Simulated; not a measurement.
# CH4OSSn: single points with varied inputs

Aim: run CH4OSSn under a spread of inputs, and see what each costs and gives.

Computed with an electronic-structure code, Gaussian basis. Level: the settings change from run to run.

### 1 The molecule

An earlier PBE0-D4 in a triple-zeta def2 set relaxation fixed the geometry. Sn takes a core potential in def2 sets; no spin-orbit term is included.

8 atoms, charge 0, spin multiplicity 1.

Atoms are counted from 1 here; the program's logs count them from 0.

Bond lengths: C1–S2 1.814 Å, C1–H5 1.091 Å, C1–H6 1.090 Å, C1–H7 1.091 Å, S2–Sn3 2.440 Å, Sn3–O4 1.980 Å, O4–H8 0.961 Å. Angles: S2–C1–H5 111.4°, S2–C1–H6 107.3°, S2–C1–H7 111.4°, H5–C1–H6 108.2°, H5–C1–H7 110.1°, H6–C1–H7 108.2°, C1–S2–Sn3 105.4°, S2–Sn3–O4 98.8°, Sn3–O4–H8 117.2°.

### 2 wB97M-V/def2-SVPD

This run has unrestricted orbitals, relativity set to scalar.

Contents of in.yaml:

```yaml
crystal:
  periodic: [false, false, false]
  atoms:
    - {symbol: C, position_ang: [-0.402936, 0.808408, 0.611018]}
    - {symbol: S, position_ang: [-1.528880, 0.160592, -0.654758]}
    - {symbol: Sn, position_ang: [-0.280900, -1.598772, -1.795881]}
    - {symbol: O, position_ang: [1.412322, -1.480495, -0.775594]}
    - {symbol: H, position_ang: [-0.123124, 0.035485, 1.327859]}
    - {symbol: H, position_ang: [-0.934888, 1.594225, 1.147122]}
    - {symbol: H, position_ang: [0.490155, 1.245253, 0.162568]}
    - {symbol: H, position_ang: [1.460448, -0.821698, -0.078134]}
basis:
  gaussian: {orbitals: def2-SVPD}
magnetization: {spin_polarized: true, initial_magnetization: 0}
hamiltonian: {xc: {name: wB97M-V}, pseudopotentials: {relativity: scalar}}
output: {forces: true}
```

The run is started by

```console
> dft run in.yaml --threads 4 --pin off --events-out ev --progress --plain --max-ram 10444MiB
```

The log of the run (excerpt; [...] marks lines left out):

```text
Functional definition: wB97M-V
  name "wB97M-V"
  cite "Mardirossian & Head-Gordon, J. Chem. Phys. 144, 214110 (2016) doi:10.1063/1.4952647"
  cite "Becke, J. Chem. Phys. 107, 8554 (1997) doi:10.1063/1.475007"
  cite "Vydrov & Van Voorhis, J. Chem. Phys. 133, 244103 (2010) doi:10.1063/1.3521275"
  # Of w^i u^j: cxij and so on, Table III.
[...]
  gx(w, u) = 1 - cx + cx01*u + cx10*w
  gss(w, u) = css00 + css04*u^4 + css10*w + css20*w^2 + css43*w^4*u^3
  gos(w, u) = cos00 + cos10*w + (cos20 + cos21*u)*w^2 + (cos60 + cos61*u)*w^6
[...]
      + integral(e_c_pw_mod_opposite_spin*gos(b97_w_opposite, b97_u_opposite)) + vv10(b, c)
1410 factors; integrals over basis functions are off by at most 1.1e-3 eV
478 factors; integrals over basis functions are off by at most 1.3e-5 eV
[...]
mean field -19836.93151808 eV, -728.9937873343 hartree, gradient 8.0e-5 eV, S^2 0.000000; 0 other end points of the search recorded, 0 dependent functions left out
[...]
reference -19836.93157370 eV, -728.9937893783 hartree; 28, 28 occupied and 106, 106 virtual orbitals, 1410 factors
Total energy: -19836.93157370 eV, -728.9937893783 hartree
Relativity: scalar
Atom 0 at    -0.402936     0.808408     0.611018 Å, force    -0.020046     0.007535    -0.004375 eV/Å
Atom 1 at    -1.528880     0.160592    -0.654758 Å, force    -0.267511     0.035301    -0.105577 eV/Å
Atom 2 at    -0.280900    -1.598772    -1.795881 Å, force    -0.460037    -0.254278    -0.505020 eV/Å
Atom 3 at     1.412322    -1.480495    -0.775594 Å, force     0.435283     0.012571     0.243773 eV/Å
Atom 4 at    -0.123124     0.035485     1.327859 Å, force     0.075033    -0.144380     0.174496 eV/Å
Atom 5 at    -0.934888     1.594225     1.147122 Å, force    -0.058576     0.138372     0.112967 eV/Å
Atom 6 at     0.490155     1.245253     0.162568 Å, force     0.202695     0.105927    -0.067055 eV/Å
Atom 7 at     1.460448    -0.821698    -0.078134 Å, force     0.093160     0.098954     0.150791 eV/Å
Dipole moment:     0.010090     0.059246     0.065747 e Å
```

It took 10 s on 4 threads of Intel Xeon Platinum 8259CL at 2.50GHz, shared host; peak memory 0.82 GiB.

Largest force 0.729 eV/Å, dipole 0.43 D, ⟨S²⟩ 0.000.

### 3 MP2/def2-TZVPP

Options: coordinates scaled by 1.12.

Contents of in.yaml:

```yaml
crystal:
  periodic: [false, false, false]
  atoms:
    - {symbol: C, position_ang: [-0.451288, 0.905417, 0.684340]}
    - {symbol: S, position_ang: [-1.712345, 0.179863, -0.733329]}
    - {symbol: Sn, position_ang: [-0.314607, -1.790624, -2.011386]}
    - {symbol: O, position_ang: [1.581801, -1.658155, -0.868666]}
    - {symbol: H, position_ang: [-0.137898, 0.039744, 1.487202]}
    - {symbol: H, position_ang: [-1.047074, 1.785532, 1.284777]}
    - {symbol: H, position_ang: [0.548974, 1.394684, 0.182077]}
    - {symbol: H, position_ang: [1.635702, -0.920301, -0.087510]}
basis:
  gaussian: {orbitals: def2-TZVPP}
hamiltonian: {xc: {name: HF}}
correlation: {method: mp2}
```

Same command.

The log of the run:

```text
Functional definition: HF
  name "HF"
  cite "Fock, Z. Phys. 61, 126 (1930) doi:10.1007/BF01340294"
  parent pbe
  exchange = exact_x
  correlation = 0
1424 factors; integrals over basis functions are off by at most 7.6e-4 eV
mean field evaluation 1: about -19749.4774 eV, gradient 4.6e1 eV
mean field evaluation 2: about -19749.6227 eV, gradient 4.6e1 eV
mean field evaluation 4: about -19754.4631 eV, gradient 4.4e0 eV
mean field evaluation 8: about -19754.5719 eV, gradient 6.3e-1 eV
mean field evaluation 16: about -19754.5748 eV, gradient 1.8e-6 eV
mean field -19754.57483248 eV, -725.9672349619 hartree, gradient 1.9e-6 eV, S^2 0.000000; 0 other end points of the search recorded, 0 dependent functions left out
11 core orbitals not correlated: weight in the atoms' cores, before any rotation towards them, 1.000 or more for the frozen orbitals, at most 0.000 for the correlated occupied ones
reference -19754.57483248 eV, -725.9672349619 hartree; 17, 17 occupied and 182, 182 virtual orbitals, 1424 factors
second order -25.05218580 eV of doubles, -0.00000000 eV of singles
Total energy: -19779.62701828 eV, -726.8878858092 hartree
```

Run time: 2.9 s. Hardware: 4 threads of Intel Xeon Platinum 8259CL at 2.50GHz, shared host; peak memory 0.49 GiB.

### 4 wPBEh/STO-3G

Options: atoms shaken by 0.08 Å, the search for lower states set to off.

Contents of in.yaml:

```yaml
crystal:
  periodic: [false, false, false]
  atoms:
    - {symbol: C, position_ang: [-0.343086, 0.886556, 0.588992]}
    - {symbol: S, position_ang: [-1.591341, 0.234769, -0.659951]}
    - {symbol: Sn, position_ang: [-0.186670, -1.547722, -1.697183]}
    - {symbol: O, position_ang: [1.381795, -1.443734, -0.774175]}
    - {symbol: H, position_ang: [-0.042323, 0.078671, 1.392182]}
    - {symbol: H, position_ang: [-0.828639, 1.500074, 1.000053]}
    - {symbol: H, position_ang: [0.390568, 1.206652, 0.179178]}
    - {symbol: H, position_ang: [1.394088, -0.901290, -0.020822]}
basis:
  gaussian: {orbitals: STO-3G}
hamiltonian: {xc: {name: wPBEh}}
scf: {lower_state_search: off}
output: {forces: true}
```

Launched as before.

The log of the run (excerpt; [...] marks lines left out):

```text
Functional definition: wPBEh
  name "wPBEh"
  cite "Heyd, Scuseria & Ernzerhof, J. Chem. Phys. 118, 8207 (2003) doi:10.1063/1.1564060"
  cite "Krukau, Vydrov, Izmaylov & Scuseria, J. Chem. Phys. 125, 224106 (2006) doi:10.1063/1.2404663"
  cite "Heyd & Scuseria, J. Chem. Phys. 120, 7274 (2004) doi:10.1063/1.1668634"
  cite "Ernzerhof & Perdew, J. Chem. Phys. 109, 3313 (1998) doi:10.1063/1.476928"
  cite "Perdew, Burke & Ernzerhof, Phys. Rev. Lett. 77, 3865 (1996) doi:10.1103/PhysRevLett.77.3865"
  parent pbe
[...]
659 factors; integrals over basis functions are off by at most 3.7e-5 eV
71 factors; integrals over basis functions are off by at most 1.9e-7 eV
[...]
mean field -176129.88474241 eV, -6472.6538791598 hartree, gradient 1.3e-6 eV, S^2 0.000000; 0 other end points of the search recorded, 0 dependent functions left out
[...]
Total energy: -176129.88476334 eV, -6472.6538799288 hartree
Atom 0 at    -0.343086     0.886556     0.588992 Å, force    -3.930132   -18.351230    -0.203144 eV/Å
Atom 1 at    -1.591341     0.234769    -0.659951 Å, force     2.264245    -0.869901     0.393699 eV/Å
Atom 2 at    -0.186670    -1.547722    -1.697183 Å, force    -2.371981     0.441464    -0.962011 eV/Å
Atom 3 at     1.381795    -1.443734    -0.774175 Å, force     0.908065    -2.791888    -3.216901 eV/Å
Atom 4 at    -0.042323     0.078671     1.392182 Å, force    -0.631200     1.893537    -1.946235 eV/Å
Atom 5 at    -0.828639     1.500074     1.000053 Å, force    -8.030115    11.313942     7.687499 eV/Å
Atom 6 at     0.390568     1.206652     0.179178 Å, force    11.452709     5.100662    -6.181380 eV/Å
Atom 7 at     1.394088    -0.901290    -0.020822 Å, force     0.338410     3.263413     4.428473 eV/Å
Dipole moment:     0.199768     0.103797     0.280297 e Å
Checks for a lower state left out: stability, starts, cluster_reference, orbital_swaps, neighbouring_geometries, increment
```

Run time: 1 s. Hardware: 4 threads of Intel Xeon Platinum 8259CL at 2.50GHz, shared host.

Largest force 18.768 eV/Å, dipole 1.73 D.

### 5 wB97M-V/ANO-RCC-VTZP

Set apart from the defaults: relativity set to none.

Contents of in.yaml:

```yaml
crystal:
  periodic: [false, false, false]
  atoms:
    - {symbol: C, position_ang: [-0.402936, 0.808408, 0.611018]}
    - {symbol: S, position_ang: [-1.528880, 0.160592, -0.654758]}
    - {symbol: Sn, position_ang: [-0.280900, -1.598772, -1.795881]}
    - {symbol: O, position_ang: [1.412322, -1.480495, -0.775594]}
    - {symbol: H, position_ang: [-0.123124, 0.035485, 1.327859]}
    - {symbol: H, position_ang: [-0.934888, 1.594225, 1.147122]}
    - {symbol: H, position_ang: [0.490155, 1.245253, 0.162568]}
    - {symbol: H, position_ang: [1.460448, -0.821698, -0.078134]}
basis:
  gaussian: {orbitals: ANO-RCC-VTZP}
hamiltonian: {xc: {name: wB97M-V}, pseudopotentials: {relativity: none}}
output: {forces: true}
```

Launched as before.

The log of the run (excerpt; [...] marks lines left out):

```text
Functional definition: wB97M-V
  name "wB97M-V"
  cite "Mardirossian & Head-Gordon, J. Chem. Phys. 144, 214110 (2016) doi:10.1063/1.4952647"
  cite "Becke, J. Chem. Phys. 107, 8554 (1997) doi:10.1063/1.475007"
  cite "Vydrov & Van Voorhis, J. Chem. Phys. 133, 244103 (2010) doi:10.1063/1.3521275"
  # Of w^i u^j: cxij and so on, Table III.
[...]
  gx(w, u) = 1 - cx + cx01*u + cx10*w
  gss(w, u) = css00 + css04*u^4 + css10*w + css20*w^2 + css43*w^4*u^3
  gos(w, u) = cos00 + cos10*w + (cos20 + cos21*u)*w^2 + (cos60 + cos61*u)*w^6
[...]
      + integral(e_c_pw_mod_opposite_spin*gos(b97_w_opposite, b97_u_opposite)) + vv10(b, c)
1741 factors; their error is unknown
351 factors; integrals over basis functions are off by at most 6.3e-5 eV
[...]
mean field -173288.66190411 eV, -6368.2408657024 hartree, gradient 4.1e-5 eV, S^2 0.000000; 0 other end points of the search recorded, 0 dependent functions left out
[...]
WARN: the results are in doubt because the basis set is contracted for relativity, which is off
Total energy: -173288.66199762 eV, -6368.2408691389 hartree
Atom 0 at    -0.402936     0.808408     0.611018 Å, force     0.193273    -0.107406    -0.008261 eV/Å
Atom 1 at    -1.528880     0.160592    -0.654758 Å, force     1.006440    -0.918202    -0.401428 eV/Å
Atom 2 at    -0.280900    -1.598772    -1.795881 Å, force     2.928865     0.915280     2.494643 eV/Å
Atom 3 at     1.412322    -1.480495    -0.775594 Å, force    -3.180899     2.443932     0.784445 eV/Å
Atom 4 at    -0.123124     0.035485     1.327859 Å, force     0.484142     0.358617     0.204701 eV/Å
Atom 5 at    -0.934888     1.594225     1.147122 Å, force    -0.304917    -0.304185    -0.480485 eV/Å
Atom 6 at     0.490155     1.245253     0.162568 Å, force     0.295848    -0.019479     0.558281 eV/Å
Atom 7 at     1.460448    -0.821698    -0.078134 Å, force    -1.422751    -2.368557    -3.151896 eV/Å
Dipole moment:     0.045768     0.253256     0.283595 e Å
In doubt: the basis set is contracted for relativity, which is off
```

It took 22 s on 4 threads of Intel Xeon Platinum 8259CL at 2.50GHz, shared host; peak memory 1.2 GiB.

Largest force 4.192 eV/Å, dipole 1.84 D. The log holds a warning on this run.

(Part 1 of 2 ends here.)
